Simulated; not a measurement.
# CH₈N₂Si₂: one molecule under many settings, part 2 of 2

Gaussian basis; the settings change from run to run. The steps go on from the part before.

## 9. r2SCAN/pcseg-2

Options: atoms shaken by 0.08 Å, density fitting with def2-universal-jkfit.

in.yaml reads:

```yaml
crystal:
  periodic: [false, false, false]
  atoms:
    - {symbol: N, position_ang: [-2.145993, -1.069566, 0.245272]}
    - {symbol: Si, position_ang: [-0.710120, -0.626648, 0.881141]}
    - {symbol: N, position_ang: [0.221861, 0.314877, 0.003587]}
    - {symbol: C, position_ang: [1.106531, 0.008918, -1.194511]}
    - {symbol: Si, position_ang: [1.508126, 1.433069, -0.073062]}
    - {symbol: H, position_ang: [-2.283552, -1.900139, -0.415695]}
    - {symbol: H, position_ang: [-2.957983, -0.301245, -0.199325]}
    - {symbol: H, position_ang: [-0.140994, -1.896992, 1.030981]}
    - {symbol: H, position_ang: [-1.136600, 0.019360, 2.287788]}
    - {symbol: H, position_ang: [0.702339, 0.197665, -2.163732]}
    - {symbol: H, position_ang: [1.731892, -0.664213, -1.170128]}
    - {symbol: H, position_ang: [1.191723, 2.906285, -0.289992]}
    - {symbol: H, position_ang: [2.569638, 1.465996, 0.871190]}
basis:
  gaussian: {orbitals: pcseg-2, fitting: {mean_field: def2-universal-jkfit}}
hamiltonian: {xc: {name: r2SCAN}}
output: {forces: true}
```

Run with:

```console
dft run in.yaml --threads 4 --pin off --events-out ev --progress --plain --max-ram 10444MiB
```

What it wrote:

```text
Functional definition: r2SCAN
  name "r2SCAN"
  cite "Furness, Kaplan, Ning, Perdew & Sun, J. Phys. Chem. Lett. 11, 8208 (2020) doi:10.1021/acs.jpclett.0c02405"
  cite "Furness, Kaplan, Ning, Perdew & Sun, J. Phys. Chem. Lett. 11, 9248 (2020) doi:10.1021/acs.jpclett.0c03077"
  parent r2scan
  parameter k0 = 0.174
  parameter k1 = 0.065
  parameter a1 = 4.9479
  exchange = r2scan_x(k0 = k0, k1 = k1, a1 = a1)
  correlation = r2scan_c
629 factors; integrals over basis functions are off by at most 1.3e0 eV
mean field evaluation 1: about -19880.1240 eV, gradient 9.7e1 eV
mean field evaluation 2: about -19803.9366 eV, gradient 1.9e2 eV
mean field evaluation 4: about -19898.9989 eV, gradient 1.8e1 eV
mean field evaluation 8: about -19899.6510 eV, gradient 2.1e-1 eV
mean field evaluation 16: about -19899.6542 eV, gradient 5.3e-5 eV
mean field -19899.65424296 eV, -731.2988049587 hartree, gradient 5.3e-5 eV, S^2 0.000000; 0 other end points of the search recorded, 0 dependent functions left out
the calculation of the forces begins
reference -19899.65426334 eV, -731.2988057077 hartree; 28, 28 occupied and 242, 242 virtual orbitals, 629 factors
Total energy: -19899.65426334 eV, -731.2988057077 hartree
Atom 0 at    -2.145993    -1.069566     0.245272 Å, force    -6.724381     0.329555    -4.861643 eV/Å
Atom 1 at    -0.710120    -0.626648     0.881141 Å, force    -1.920831    -0.374445     4.240067 eV/Å
Atom 2 at     0.221861     0.314877     0.003587 Å, force     3.171819     2.600497    -2.258950 eV/Å
Atom 3 at     1.106531     0.008918    -1.194511 Å, force    -5.360552     7.846782     0.331632 eV/Å
Atom 4 at     1.508126     1.433069    -0.073062 Å, force    -1.182392     1.235942    -0.901219 eV/Å
Atom 5 at    -2.283552    -1.900139    -0.415695 Å, force     0.613839     1.582443     1.533014 eV/Å
Atom 6 at    -2.957983    -0.301245    -0.199325 Å, force     3.289387    -2.702227     2.021014 eV/Å
Atom 7 at    -0.140994    -1.896992     1.030981 Å, force     1.034302    -1.688613     0.514368 eV/Å
Atom 8 at    -1.136600     0.019360     2.287788 Å, force     0.896172    -0.297809    -1.390779 eV/Å
Atom 9 at     0.702339     0.197665    -2.163732 Å, force    -0.577149     0.145648    -0.464906 eV/Å
Atom 10 at     1.731892    -0.664213    -1.170128 Å, force     5.885439    -7.448450     0.679724 eV/Å
Atom 11 at     1.191723     2.906285    -0.289992 Å, force    -0.084522    -0.729528    -0.250415 eV/Å
Atom 12 at     2.569638     1.465996     0.871190 Å, force     0.958867    -0.499793     0.808093 eV/Å
Dipole moment:     0.193185     0.103926    -0.463244 e Å
```

Run time: 4.4 s. Hardware: 4 threads of Arm Neoverse V1, shared host; peak memory 0.36 GiB.

Largest force 9.517 eV/Å, dipole 2.46 D.

## 10. HF/pcseg-2

This run has high accuracy.

in.yaml reads:

```yaml
crystal:
  periodic: [false, false, false]
  atoms:
    - {symbol: N, position_ang: [-2.207722, -1.073640, 0.083273]}
    - {symbol: Si, position_ang: [-0.759418, -0.681013, 0.904400]}
    - {symbol: N, position_ang: [0.310543, 0.369407, 0.081132]}
    - {symbol: C, position_ang: [1.145266, 0.155148, -1.135089]}
    - {symbol: Si, position_ang: [1.555595, 1.521893, 0.012165]}
    - {symbol: H, position_ang: [-2.273623, -1.906448, -0.476513]}
    - {symbol: H, position_ang: [-2.869394, -0.373437, -0.207592]}
    - {symbol: H, position_ang: [-0.115134, -2.001984, 1.149338]}
    - {symbol: H, position_ang: [-1.065289, 0.026740, 2.173842]}
    - {symbol: H, position_ang: [0.641373, 0.340919, -2.082565]}
    - {symbol: H, position_ang: [1.749632, -0.752809, -1.143156]}
    - {symbol: H, position_ang: [1.200234, 2.929277, -0.279990]}
    - {symbol: H, position_ang: [2.708338, 1.411246, 0.935553]}
basis:
  gaussian: {orbitals: pcseg-2}
hamiltonian: {xc: {name: HF}}
accuracy: high
```

The command is unchanged.

What it wrote:

```text
Functional definition: HF
  name "HF"
  cite "Fock, Z. Phys. 61, 126 (1930) doi:10.1007/BF01340294"
  parent pbe
  exchange = exact_x
  correlation = 0
5024 factors; integrals over basis functions are off by at most 2.6e-8 eV
mean field evaluation 1: about -19841.2834 eV, gradient 5.1e1 eV
mean field evaluation 2: about -19841.6270 eV, gradient 5.1e1 eV
mean field evaluation 4: about -19847.5797 eV, gradient 4.9e0 eV
mean field evaluation 8: about -19847.6636 eV, gradient 3.2e-1 eV
mean field evaluation 16: about -19847.6639 eV, gradient 1.4e-8 eV
mean field -19847.66391316 eV, -729.3881955789 hartree, gradient 1.5e-8 eV, S^2 0.000000; 0 other end points of the search recorded, 0 dependent functions left out
reference -19847.66391316 eV, -729.3881955789 hartree; 28, 28 occupied and 242, 242 virtual orbitals, 5024 factors
Total energy: -19847.66391316 eV, -729.3881955789 hartree
```

It took 15 s on 4 threads of Arm Neoverse V1, shared host; peak memory 2.1 GiB.

## 11. The runs in one table

```
               level  charge  multiplicity  geometry  functions  energy (eV)     time
       PBEsol/STO-3G       1             2   relaxed         41   -19602.263    4.6 s
  SPW92/ANO-RCC-VTZP       0             1    scaled        270   -19841.138    3.9 s
     BLYP/def2-TZVPP       0             1   relaxed        289   -19903.490    1.3 s
      B2PLYP/cc-pVDZ       0             1   relaxed        118   -19891.174    4.9 s
   RPBE/ANO-RCC-VTZP      -1             2    shaken        270   -19935.215     31 s
r2SCAN50/aug-pcseg-2       0             1   relaxed        422   -19900.585  2.2 min
        SVWN5/6-31G*       0             1   relaxed         99   -19803.480    1.7 s
      r2SCAN/pcseg-2       0             1    shaken        270   -19899.654    4.4 s
          HF/pcseg-2       0             1   relaxed        270   -19847.664     15 s
```

## 12. What came out

The summary covers parts 1 to 2.

| quantity | value |
| --- | --- |
| runs | 9 |
| quickest | BLYP/def2-TZVPP, 1.3 s |
| slowest | r2SCAN50/aug-pcseg-2, 2.2 min |
| spread of total energies, same state and geometry | 100.0 eV |
| dipole, same state and geometry | 1.38 to 1.44 D |

What this shows: Run time spans a factor of 103, from BLYP/def2-TZVPP to r2SCAN50/aug-pcseg-2. The jobs differ in tasks and options as well as level. Total energies at one charge and spin differ by 100 eV between levels, so only differences within one level mean anything. At the PBE0-D4/def2-TZVP geometry and in the same state, the sound runs without point charges leave forces up to 1.31 eV/Å (B2PLYP/cc-pVDZ), against 9.5 eV/Å where the atoms were moved.
